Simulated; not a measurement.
**Pt: biaxial against axial strain**

Aim: for Pt, map the energy over biaxial and axial strain.

The COD entry's cell or inner coordinates are ideal or old and differ from later refinements, so a difference from it is no clean test against experiment.

Program: an electronic-structure code. Level of theory: DFT PBE, scalar-relativistic, plane waves, PAW. These are calculated values, not measurements.

### 1 Starting point

Symmetry: Fm-3m, No. 225, cubic system. Conventional cell: a = 3.916 Å, b = 3.916 Å, c = 3.916 Å, α = 90.00°, β = 90.00°, γ = 90.00°. Pt (site symmetry m-3m) is surrounded by 12 Pt at 2.77 Å.

Coordinates:

```xyz
1
Lattice="0.0000 1.9579 1.9579 1.9579 0.0000 1.9579 1.9579 1.9579 0.0000" Properties=species:S:1:pos:R:3 pbc="T T T"
Pt    0.0000    0.0000    0.0000
```

No relaxation comes first: the listed cell is the starting point.

### 2 Zero of energy

Reference values: F = -12523.0039 eV; pressure 11.55 GPa; largest force 0.000 eV/Å; gap on the mesh none (metal). It was computed beforehand with the settings of the runs below.

### 3 Setting up biaxial against axial strain

The cell is strained by p along both x and y and by q along z, with fractional coordinates fixed.

### 4 Point p = -0.030, q = -0.030

The input, input.yaml:

```yaml
crystal:
  lattice:
    - [0.0, 1.899163, 1.899163]
    - [1.899163, 0.0, 1.899163]
    - [1.899163, 1.899163, 0.0]
  atoms:
    - { symbol: Pt, position: [0.0, 0.0, 0.0] }
basis:
  ecutwfc: 420
kpoints:
  mp_grid: { grid: [20, 20, 20] }
hamiltonian:
  xc: pbe
scf:
  occupations: { method: gaussian, width: 0.15 }
output:
  forces: true
  stress: true
  eigenvalues: true
```

Started as:

```
dft run input.yaml --threads 1 --pin off --max-ram 2560MiB --backend cpu --events-out ev --progress --plain --runs-dir out
```

Output, cut to the lines that bear on the results:

```text
Warning: RAYON_NUM_THREADS=1 ignored (pool sized by the plan → 1); use --threads N
[...]
Pseudopotentials: kind: paw
Pseudopotential: Pt, paw, valence charge 18, recommended cutoff 420 eV (normal), Pt.paw
Functional definition: PBE
[...]
Crystal: 1 atoms, lattice volume = 13.700 Å³
Basis set: ecut = 420 eV, 283 PW (Γ), exchange–correlation on 36×36×36 points (8 copies of the dense FFT grid, shifted against one another)
Bands: 13, of which v1, the nominal top of the filled ones, is band 9 counted from 1 (8 counted from 0)
Symmetry: 48 space group operations
Space group: Fm-3m (ITA 225), of the structure as read, at distance tolerance 2.4e-5 Å
k-points: 256 of 8000
[...]
SCF iter   1: F=—  HF=-12522.776245 eV  |F-HF|=—  |Δ(HF+E_count)|=         —  Δρ=2.83e-3  dr2=1.59e-4  ethr=1.77e-3  ⟨swp⟩=5.0  Hψ=18223  notcnv=0
[...]
SCF iter   6: F=-12522.776510 eV  HF=-12522.776510 eV  |F-HF|=8.00e-11  |Δ(HF+E_count)|=   9.45e-9  Δρ=9.63e-7  dr2=9.68e-11  ethr=2.18e-10  ⟨swp⟩=2.2  Hψ=10851  notcnv=0
[...]
SCF converged after 6 iterations
Free energy (F): -12522.776510 eV
[...]
E sigma→0 (E₀):  -12522.768268 eV
Entropy (-TS):   -0.016484 eV (-16.484 meV/atom)
Fermi energy:    26.555980 eV
[...]
--- Forces (eV/Å), atoms counted from 1 ---
  atom   1  Pt     0.00000000     0.00000000     0.00000000
[...]
--- Stress (GPa, compression-positive) ---
       47.180564      -0.000000      -0.000000
        0.000000      47.180564      -0.000000
       -0.000000      -0.000000      47.180564
  P = ⅓ Tr σ = 47.1806 GPa (471.806 kbar)
--- Band table (eV; the first three rows and the last of 256) ---
  k-point 0: bands = ["-72.3400", "-26.2667", "-26.2667", "-26.2667", "15.1931", "22.1030", "22.1030", "22.1030", "24.6316", "24.6316", "40.8454", "46.3270", "46.3270"]
[...]
```

It took 2.9 s on 1 thread of Arm Neoverse V1, shared host; peak memory 0.3 GiB.

### 5 Point p = -0.030, q = 0.000

Edit input.yaml of step 4 so:

```diff
@@ -2,4 +2,4 @@
   lattice:
-    - [0.0, 1.899163, 1.899163]
-    - [1.899163, 0.0, 1.899163]
+    - [0.0, 1.899163, 1.9579]
+    - [1.899163, 0.0, 1.9579]
     - [1.899163, 1.899163, 0.0]
```

Started as:

```
dft run input.yaml --threads 1 --pin off --max-ram 2560MiB --backend cpu --events-out ev --progress --plain --runs-dir out
```

Output, cut to the lines that bear on the results:

```text
[...]
SCF converged after 6 iterations
Free energy (F): -12522.878718 eV
[...]
E sigma→0 (E₀):  -12522.869932 eV
Entropy (-TS):   -0.017572 eV (-17.572 meV/atom)
Fermi energy:    25.520199 eV
[...]
--- Forces (eV/Å), atoms counted from 1 ---
  atom   1  Pt     0.00000000    -0.00000000    -0.00000000
[...]
--- Stress (GPa, compression-positive) ---
       35.223926       0.000000       0.000000
        0.000000      35.223926      -0.000000
        0.000000       0.000000      30.568236
  P = ⅓ Tr σ = 33.6720 GPa (336.720 kbar)
--- Band table (eV; the first three rows and the last of 641) ---
  k-point 0: bands = ["-73.2426", "-27.1986", "-27.1906", "-27.1906", "14.5282", "21.0285", "21.4251", "21.4251", "23.4480", "23.9266", "39.9455", "44.6626", "45.5335"]
[...]
```

Wall time 7.2 s (1 thread of Arm Neoverse V1, shared host); peak memory 0.38 GiB.

### 6 At p = -0.030, q = 0.030

Edit input.yaml of step 5 so:

```diff
@@ -2,4 +2,4 @@
   lattice:
-    - [0.0, 1.899163, 1.9579]
-    - [1.899163, 0.0, 1.9579]
+    - [0.0, 1.899163, 2.016637]
+    - [1.899163, 0.0, 2.016637]
     - [1.899163, 1.899163, 0.0]
```

Started as:

```
dft run input.yaml --threads 1 --pin off --max-ram 2560MiB --backend cpu --events-out ev --progress --plain --runs-dir out
```

Output, cut to the lines that bear on the results:

```text
Warning: RAYON_NUM_THREADS=1 ignored (pool sized by the plan → 1); use --threads N
[...]
[... 3 set-up lines as earlier in the session ...]
[...]
Crystal: 1 atoms, lattice volume = 14.547 Å³
Basis set: ecut = 420 eV, 299 PW (Γ), exchange–correlation on 40×40×36 points (8 copies of the dense FFT grid, shifted against one another)
Bands: 13, of which v1, the nominal top of the filled ones, is band 9 counted from 1 (8 counted from 0)
Symmetry: 16 space group operations
Space group: I4/mmm (ITA 139), of the structure as read, at distance tolerance 2.4e-5 Å
k-points: 641 of 8000
[...]
SCF iter   1: F=—  HF=-12522.940176 eV  |F-HF|=—  |Δ(HF+E_count)|=         —  Δρ=2.95e-3  dr2=1.86e-4  ethr=1.77e-3  ⟨swp⟩=5.0  Hψ=45136  notcnv=0
[...]
SCF iter   6: F=-12522.940675 eV  HF=-12522.940675 eV  |F-HF|=8.91e-11  |Δ(HF+E_count)|=   2.04e-8  Δρ=2.17e-6  dr2=3.17e-10  ethr=3.41e-10  ⟨swp⟩=2.2  Hψ=27552  notcnv=0
[...]
SCF converged after 6 iterations
Free energy (F): -12522.940675 eV
[...]
E sigma→0 (E₀):  -12522.931247 eV
Entropy (-TS):   -0.018855 eV (-18.855 meV/atom)
Fermi energy:    24.537377 eV
[...]
--- Forces (eV/Å), atoms counted from 1 ---
  atom   1  Pt     0.00000000     0.00000000     0.00000000
[...]
--- Stress (GPa, compression-positive) ---
       25.484896       0.000000       0.000000
        0.000000      25.484896       0.000000
        0.000000       0.000000      16.769407
  P = ⅓ Tr σ = 22.5797 GPa (225.797 kbar)
--- Band table (eV; the first three rows and the last of 641) ---
  k-point 0: bands = ["-74.0905", "-28.0704", "-28.0579", "-28.0579", "13.9059", "20.0258", "20.7933", "20.7933", "22.3313", "23.2442", "39.1204", "43.1525", "44.7523"]
[...]
```

Run time: 7.7 s. Hardware: 1 thread of Arm Neoverse V1, shared host; peak memory 0.38 GiB.

### 7 Point p = 0.000, q = -0.030

Edit input.yaml of step 6 so:

```diff
@@ -2,5 +2,5 @@
   lattice:
-    - [0.0, 1.899163, 2.016637]
-    - [1.899163, 0.0, 2.016637]
-    - [1.899163, 1.899163, 0.0]
+    - [0.0, 1.9579, 1.899163]
+    - [1.9579, 0.0, 1.899163]
+    - [1.9579, 1.9579, 0.0]
   atoms:
```

Started as:

```
dft run input.yaml --threads 1 --pin off --max-ram 2560MiB --backend cpu --events-out ev --progress --plain --runs-dir out
```

Output, cut to the lines that bear on the results:

```text
[...]
SCF converged after 6 iterations
Free energy (F): -12522.954575 eV
[...]
E sigma→0 (E₀):  -12522.945421 eV
Entropy (-TS):   -0.018308 eV (-18.308 meV/atom)
Fermi energy:    24.521560 eV
[...]
--- Forces (eV/Å), atoms counted from 1 ---
  atom   1  Pt     0.00000000     0.00000000     0.00000000
[...]
--- Stress (GPa, compression-positive) ---
       20.804234       0.000000       0.000000
        0.000000      20.804234       0.000000
        0.000000       0.000000      23.873956
  P = ⅓ Tr σ = 21.8275 GPa (218.275 kbar)
--- Band table (eV; the first three rows and the last of 641) ---
  k-point 0: bands = ["-74.1196", "-28.0935", "-28.0935", "-28.0897", "13.8858", "20.3767", "20.3767", "20.7429", "22.5596", "22.9929", "39.0486", "43.8879", "43.8879"]
[...]
```

Run time: 7.9 s. Hardware: 1 thread of Arm Neoverse V1, shared host; peak memory 0.38 GiB.

### 8 Point p = 0.000, q = 0.030

Edit input.yaml of step 7 so:

```diff
@@ -2,4 +2,4 @@
   lattice:
-    - [0.0, 1.9579, 1.899163]
-    - [1.9579, 0.0, 1.899163]
+    - [0.0, 1.9579, 2.016637]
+    - [1.9579, 0.0, 2.016637]
     - [1.9579, 1.9579, 0.0]
```

Started as:

```
dft run input.yaml --threads 1 --pin off --max-ram 2560MiB --backend cpu --events-out ev --progress --plain --runs-dir out
```

Output, cut to the lines that bear on the results:

```text
Warning: RAYON_NUM_THREADS=1 ignored (pool sized by the plan → 1); use --threads N
[...]
[... 3 set-up lines as earlier in the session ...]
[...]
Crystal: 1 atoms, lattice volume = 15.461 Å³
Basis set: ecut = 420 eV, 315 PW (Γ), exchange–correlation on 40×40×40 points (8 copies of the dense FFT grid, shifted against one another)
Bands: 13, of which v1, the nominal top of the filled ones, is band 9 counted from 1 (8 counted from 0)
[... 1 set-up line as earlier in the session ...]
Space group: I4/mmm (ITA 139), of the structure as read, at distance tolerance 2.5e-5 Å
k-points: 641 of 8000
[...]
SCF iter   1: F=—  HF=-12523.020757 eV  |F-HF|=—  |Δ(HF+E_count)|=         —  Δρ=3.22e-3  dr2=2.34e-4  ethr=1.77e-3  ⟨swp⟩=5.0  Hψ=44348  notcnv=0
[...]
SCF iter   6: F=-12523.021318 eV  HF=-12523.021318 eV  |F-HF|=1.37e-9  |Δ(HF+E_count)|=   1.39e-8  Δρ=4.35e-6  dr2=2.39e-9  ethr=6.63e-11  ⟨swp⟩=1.9  Hψ=26893  notcnv=0
[...]
SCF converged after 6 iterations
Free energy (F): -12523.021318 eV
[...]
E sigma→0 (E₀):  -12523.011076 eV
Entropy (-TS):   -0.020484 eV (-20.484 meV/atom)
Fermi energy:    22.642814 eV
[...]
--- Forces (eV/Å), atoms counted from 1 ---
  atom   1  Pt    -0.00000000    -0.00000000    -0.00000000
[...]
--- Stress (GPa, compression-positive) ---
        4.218094       0.000000      -0.000000
        0.000000       4.218094      -0.000000
       -0.000000      -0.000000       1.155230
  P = ⅓ Tr σ = 3.1971 GPa (31.971 kbar)
--- Band table (eV; the first three rows and the last of 641) ---
  k-point 0: bands = ["-75.7720", "-29.7844", "-29.7807", "-29.7807", "12.6840", "18.7675", "19.1095", "19.1095", "20.8605", "21.2601", "37.3350", "41.6480", "42.3674"]
[...]
```

It took 8.1 s on 1 thread of Arm Neoverse V1, shared host; peak memory 0.38 GiB.

### 9 At p = 0.030, q = -0.030

Edit input.yaml of step 8 so:

```diff
@@ -2,5 +2,5 @@
   lattice:
-    - [0.0, 1.9579, 2.016637]
-    - [1.9579, 0.0, 2.016637]
-    - [1.9579, 1.9579, 0.0]
+    - [0.0, 2.016637, 1.899163]
+    - [2.016637, 0.0, 1.899163]
+    - [2.016637, 2.016637, 0.0]
   atoms:
```

Started as:

```
dft run input.yaml --threads 1 --pin off --max-ram 2560MiB --backend cpu --events-out ev --progress --plain --runs-dir out
```

Output, cut to the lines that bear on the results:

```text
[...]
SCF converged after 6 iterations
Free energy (F): -12523.015292 eV
[...]
E sigma→0 (E₀):  -12523.005340 eV
Entropy (-TS):   -0.019905 eV (-19.905 meV/atom)
Fermi energy:    22.657324 eV
[...]
--- Forces (eV/Å), atoms counted from 1 ---
  atom   1  Pt     0.00000000    -0.00000000     0.00000000
[...]
--- Stress (GPa, compression-positive) ---
        2.317340       0.000000      -0.000000
        0.000000       2.317340      -0.000000
       -0.000000      -0.000000       6.292074
  P = ⅓ Tr σ = 3.6423 GPa (36.423 kbar)
--- Band table (eV; the first three rows and the last of 641) ---
  k-point 0: bands = ["-75.7447", "-29.7544", "-29.7544", "-29.7535", "12.7024", "18.8157", "18.8157", "19.4687", "20.6912", "21.4428", "37.4072", "41.6576", "41.6576"]
[...]
```

It took 8 s on 1 thread of Arm Neoverse V1, shared host; peak memory 0.38 GiB.

### 10 Point p = 0.030, q = 0.000

Edit input.yaml of step 9 so:

```diff
@@ -2,4 +2,4 @@
   lattice:
-    - [0.0, 2.016637, 1.899163]
-    - [2.016637, 0.0, 1.899163]
+    - [0.0, 2.016637, 1.9579]
+    - [2.016637, 0.0, 1.9579]
     - [2.016637, 2.016637, 0.0]
```

Started as:

```
dft run input.yaml --threads 1 --pin off --max-ram 2560MiB --backend cpu --events-out ev --progress --plain --runs-dir out
```

Output, cut to the lines that bear on the results:

```text
Warning: RAYON_NUM_THREADS=1 ignored (pool sized by the plan → 1); use --threads N
[...]
[... 3 set-up lines as earlier in the session ...]
[...]
Crystal: 1 atoms, lattice volume = 15.925 Å³
Basis set: ecut = 420 eV, 323 PW (Γ), exchange–correlation on 40×40×40 points (8 copies of the dense FFT grid, shifted against one another)
Bands: 13, of which v1, the nominal top of the filled ones, is band 9 counted from 1 (8 counted from 0)
[... 2 set-up lines as earlier in the session ...]
k-points: 641 of 8000
[...]
SCF iter   1: F=—  HF=-12523.019627 eV  |F-HF|=—  |Δ(HF+E_count)|=         —  Δρ=3.41e-3  dr2=2.91e-4  ethr=1.77e-3  ⟨swp⟩=5.0  Hψ=43700  notcnv=0
[...]
SCF iter   6: F=-12523.020233 eV  HF=-12523.020233 eV  |F-HF|=6.38e-10  |Δ(HF+E_count)|=   2.55e-9  Δρ=3.24e-6  dr2=1.19e-9  ethr=1.36e-10  ⟨swp⟩=2.0  Hψ=26981  notcnv=0
[...]
SCF converged after 6 iterations
Free energy (F): -12523.020233 eV
[...]
E sigma→0 (E₀):  -12523.009575 eV
Entropy (-TS):   -0.021317 eV (-21.317 meV/atom)
Fermi energy:    21.759909 eV
[...]
--- Forces (eV/Å), atoms counted from 1 ---
  atom   1  Pt     0.00000000    -0.00000000     0.00000000
[...]
--- Stress (GPa, compression-positive) ---
       -4.709972       0.000000      -0.000000
        0.000000      -4.709972      -0.000000
        0.000000      -0.000000      -2.712255
  P = ⅓ Tr σ = -4.0441 GPa (-40.441 kbar)
--- Band table (eV; the first three rows and the last of 641) ---
  k-point 0: bands = ["-76.5490", "-30.5753", "-30.5753", "-30.5747", "12.1218", "18.1802", "18.1802", "18.4964", "20.0698", "20.4327", "36.5184", "40.9143", "40.9143"]
[...]
```

Run time: 8.2 s. Hardware: 1 thread of Arm Neoverse V1, shared host; peak memory 0.39 GiB.

### 11 Point p = 0.030, q = 0.030

Edit input.yaml of step 10 so:

```diff
@@ -2,4 +2,4 @@
   lattice:
-    - [0.0, 2.016637, 1.9579]
-    - [2.016637, 0.0, 1.9579]
+    - [0.0, 2.016637, 2.016637]
+    - [2.016637, 0.0, 2.016637]
     - [2.016637, 2.016637, 0.0]
```

Started as:

```
dft run input.yaml --threads 1 --pin off --max-ram 2560MiB --backend cpu --events-out ev --progress --plain --runs-dir out
```

Output, cut to the lines that bear on the results:

```text
[...]
SCF converged after 6 iterations
Free energy (F): -12523.000593 eV
[...]
E sigma→0 (E₀):  -12522.989347 eV
Entropy (-TS):   -0.022492 eV (-22.492 meV/atom)
Fermi energy:    20.906921 eV
[...]
--- Forces (eV/Å), atoms counted from 1 ---
  atom   1  Pt    -0.00000000     0.00000000    -0.00000000
[...]
--- Stress (GPa, compression-positive) ---
      -10.233684       0.000000      -0.000000
        0.000000     -10.233684      -0.000000
        0.000000      -0.000000     -10.233684
  P = ⅓ Tr σ = -10.2337 GPa (-102.337 kbar)
--- Band table (eV; the first three rows and the last of 256) ---
  k-point 0: bands = ["-77.3041", "-31.3450", "-31.3450", "-31.3450", "11.5779", "17.5900", "17.5900", "17.5900", "19.4708", "19.4708", "35.7043", "40.1840", "40.1840"]
[...]
```

It took 3 s on 1 thread of Arm Neoverse V1, shared host; peak memory 0.32 GiB.

### 12 p = -0.030, q = -0.015

Edit input.yaml of step 11 so:

```diff
@@ -2,5 +2,5 @@
   lattice:
-    - [0.0, 2.016637, 2.016637]
-    - [2.016637, 0.0, 2.016637]
-    - [2.016637, 2.016637, 0.0]
+    - [0.0, 1.899163, 1.9285315]
+    - [1.899163, 0.0, 1.9285315]
+    - [1.899163, 1.899163, 0.0]
   atoms:
```

Started as:

```
dft run input.yaml --threads 1 --pin off --max-ram 2560MiB --backend cpu --events-out ev --progress --plain --runs-dir out
```

Output, cut to the lines that bear on the results:

```text
Warning: RAYON_NUM_THREADS=1 ignored (pool sized by the plan → 1); use --threads N
[...]
[... 3 set-up lines as earlier in the session ...]
[...]
Crystal: 1 atoms, lattice volume = 13.912 Å³
Basis set: ecut = 420 eV, 283 PW (Γ), exchange–correlation on 40×40×36 points (8 copies of the dense FFT grid, shifted against one another)
Bands: 13, of which v1, the nominal top of the filled ones, is band 9 counted from 1 (8 counted from 0)
[... 2 set-up lines as earlier in the session ...]
k-points: 641 of 8000
[...]
SCF iter   1: F=—  HF=-12522.832779 eV  |F-HF|=—  |Δ(HF+E_count)|=         —  Δρ=2.83e-3  dr2=1.60e-4  ethr=1.77e-3  ⟨swp⟩=5.0  Hψ=45444  notcnv=0
[...]
SCF iter   6: F=-12522.833106 eV  HF=-12522.833106 eV  |F-HF|=5.46e-11  |Δ(HF+E_count)|=   7.80e-9  Δρ=1.65e-6  dr2=1.84e-10  ethr=2.12e-10  ⟨swp⟩=2.1  Hψ=26376  notcnv=0
[...]
SCF converged after 6 iterations
Free energy (F): -12522.833106 eV
[...]
E sigma→0 (E₀):  -12522.824612 eV
Entropy (-TS):   -0.016987 eV (-16.987 meV/atom)
Fermi energy:    26.031365 eV
[...]
--- Forces (eV/Å), atoms counted from 1 ---
  atom   1  Pt     0.00000000     0.00000000     0.00000000
[...]
--- Stress (GPa, compression-positive) ---
       40.881741       0.000000       0.000000
        0.000000      40.881741       0.000000
        0.000000       0.000000      38.533362
  P = ⅓ Tr σ = 40.0989 GPa (400.989 kbar)
--- Band table (eV; the first three rows and the last of 641) ---
  k-point 0: bands = ["-72.7983", "-26.7403", "-26.7361", "-26.7361", "14.8551", "21.5562", "21.7579", "21.7579", "24.0315", "24.2762", "40.3855", "45.4738", "45.9285"]
[...]
```

Wall time 7.2 s (1 thread of Arm Neoverse V1, shared host); peak memory 0.38 GiB.

### 13 Point p = -0.030, q = 0.015

Edit input.yaml of step 12 so:

```diff
@@ -2,4 +2,4 @@
   lattice:
-    - [0.0, 1.899163, 1.9285315]
-    - [1.899163, 0.0, 1.9285315]
+    - [0.0, 1.899163, 1.9872685]
+    - [1.899163, 0.0, 1.9872685]
     - [1.899163, 1.899163, 0.0]
```

Started as:

```
dft run input.yaml --threads 1 --pin off --max-ram 2560MiB --backend cpu --events-out ev --progress --plain --runs-dir out
```

Output, cut to the lines that bear on the results:

```text
[...]
SCF converged after 6 iterations
Free energy (F): -12522.914257 eV
[...]
E sigma→0 (E₀):  -12522.905143 eV
Entropy (-TS):   -0.018228 eV (-18.228 meV/atom)
Fermi energy:    25.022257 eV
[...]
--- Forces (eV/Å), atoms counted from 1 ---
  atom   1  Pt     0.00000000     0.00000000     0.00000000
[...]
--- Stress (GPa, compression-positive) ---
       30.119198       0.000000       0.000000
        0.000000      30.119198       0.000000
        0.000000       0.000000      23.306378
  P = ⅓ Tr σ = 27.8483 GPa (278.483 kbar)
--- Band table (eV; the first three rows and the last of 641) ---
  k-point 0: bands = ["-73.6732", "-27.6419", "-27.6310", "-27.6310", "14.2120", "20.5187", "21.1038", "21.1038", "22.8812", "23.5826", "39.5242", "43.8899", "45.1416"]
[...]
```

Wall time 7.5 s (1 thread of Arm Neoverse V1, shared host); peak memory 0.38 GiB.

### 14 p = -0.015, q = -0.030

Edit input.yaml of step 13 so:

```diff
@@ -2,5 +2,5 @@
   lattice:
-    - [0.0, 1.899163, 1.9872685]
-    - [1.899163, 0.0, 1.9872685]
-    - [1.899163, 1.899163, 0.0]
+    - [0.0, 1.9285315, 1.899163]
+    - [1.9285315, 0.0, 1.899163]
+    - [1.9285315, 1.9285315, 0.0]
   atoms:
```

Started as:

```
dft run input.yaml --threads 1 --pin off --max-ram 2560MiB --backend cpu --events-out ev --progress --plain --runs-dir out
```

Output, cut to the lines that bear on the results:

```text
[...]
SCF converged after 6 iterations
Free energy (F): -12522.882529 eV
[...]
E sigma→0 (E₀):  -12522.873816 eV
Entropy (-TS):   -0.017425 eV (-17.425 meV/atom)
Fermi energy:    25.516279 eV
[...]
--- Forces (eV/Å), atoms counted from 1 ---
  atom   1  Pt     0.00000000     0.00000000     0.00000000
[...]
--- Stress (GPa, compression-positive) ---
       32.833872       0.000000       0.000000
        0.000000      32.833872       0.000000
        0.000000       0.000000      34.736576
  P = ⅓ Tr σ = 33.4681 GPa (334.681 kbar)
--- Band table (eV; the first three rows and the last of 641) ---
  k-point 0: bands = ["-73.2502", "-27.2022", "-27.2022", "-27.1992", "14.5229", "21.2178", "21.2178", "21.4117", "23.5684", "23.8011", "39.9264", "45.0798", "45.0798"]
[...]
```

Run time: 7 s. Hardware: 1 thread of Arm Neoverse V1, shared host; peak memory 0.38 GiB.

### 15 Point p = -0.015, q = 0.000

Edit input.yaml of step 14 so:

```diff
@@ -2,4 +2,4 @@
   lattice:
-    - [0.0, 1.9285315, 1.899163]
-    - [1.9285315, 0.0, 1.899163]
+    - [0.0, 1.9285315, 1.9579]
+    - [1.9285315, 0.0, 1.9579]
     - [1.9285315, 1.9285315, 0.0]
```

Started as:

```
dft run input.yaml --threads 1 --pin off --max-ram 2560MiB --backend cpu --events-out ev --progress --plain --runs-dir out
```

Output, cut to the lines that bear on the results:

```text
[...]
SCF converged after 6 iterations
Free energy (F): -12522.957174 eV
[...]
E sigma→0 (E₀):  -12522.947961 eV
Entropy (-TS):   -0.018425 eV (-18.425 meV/atom)
Fermi energy:    24.517436 eV
[...]
--- Forces (eV/Å), atoms counted from 1 ---
  atom   1  Pt    -0.00000000     0.00000000     0.00000000
[...]
--- Stress (GPa, compression-positive) ---
       22.308343       0.000000       0.000000
        0.000000      22.308343       0.000000
        0.000000       0.000000      20.389365
  P = ⅓ Tr σ = 21.6687 GPa (216.687 kbar)
--- Band table (eV; the first three rows and the last of 641) ---
  k-point 0: bands = ["-74.1273", "-28.1021", "-28.0991", "-28.0991", "13.8807", "20.3635", "20.5507", "20.5507", "22.6625", "22.8859", "39.0295", "43.8859", "44.3002"]
[...]
```

Run time: 7.4 s. Hardware: 1 thread of Arm Neoverse V1, shared host; peak memory 0.38 GiB.

### 16 At p = -0.015, q = 0.030

Edit input.yaml of step 15 so:

```diff
@@ -2,4 +2,4 @@
   lattice:
-    - [0.0, 1.9285315, 1.9579]
-    - [1.9285315, 0.0, 1.9579]
+    - [0.0, 1.9285315, 2.016637]
+    - [1.9285315, 0.0, 2.016637]
     - [1.9285315, 1.9285315, 0.0]
```

Started as:

```
dft run input.yaml --threads 1 --pin off --max-ram 2560MiB --backend cpu --events-out ev --progress --plain --runs-dir out
```

Output, cut to the lines that bear on the results:

```text
[...]
SCF converged after 6 iterations
Free energy (F): -12522.995811 eV
[...]
E sigma→0 (E₀):  -12522.985988 eV
Entropy (-TS):   -0.019647 eV (-19.647 meV/atom)
Fermi energy:    23.569240 eV
[...]
--- Forces (eV/Å), atoms counted from 1 ---
  atom   1  Pt     0.00000000     0.00000000     0.00000000
[...]
--- Stress (GPa, compression-positive) ---
       13.865171       0.000000      -0.000000
        0.000000      13.865171      -0.000000
       -0.000000      -0.000000       8.343036
  P = ⅓ Tr σ = 12.0245 GPa (120.245 kbar)
--- Band table (eV; the first three rows and the last of 641) ---
  k-point 0: bands = ["-74.9509", "-28.9479", "-28.9402", "-28.9402", "13.2795", "19.3863", "19.9295", "19.9295", "21.5854", "22.2263", "38.2073", "42.3939", "43.5334"]
[...]
```

It took 7.3 s on 1 thread of Arm Neoverse V1, shared host; peak memory 0.38 GiB.

(Part 1 of 2 ends here.)
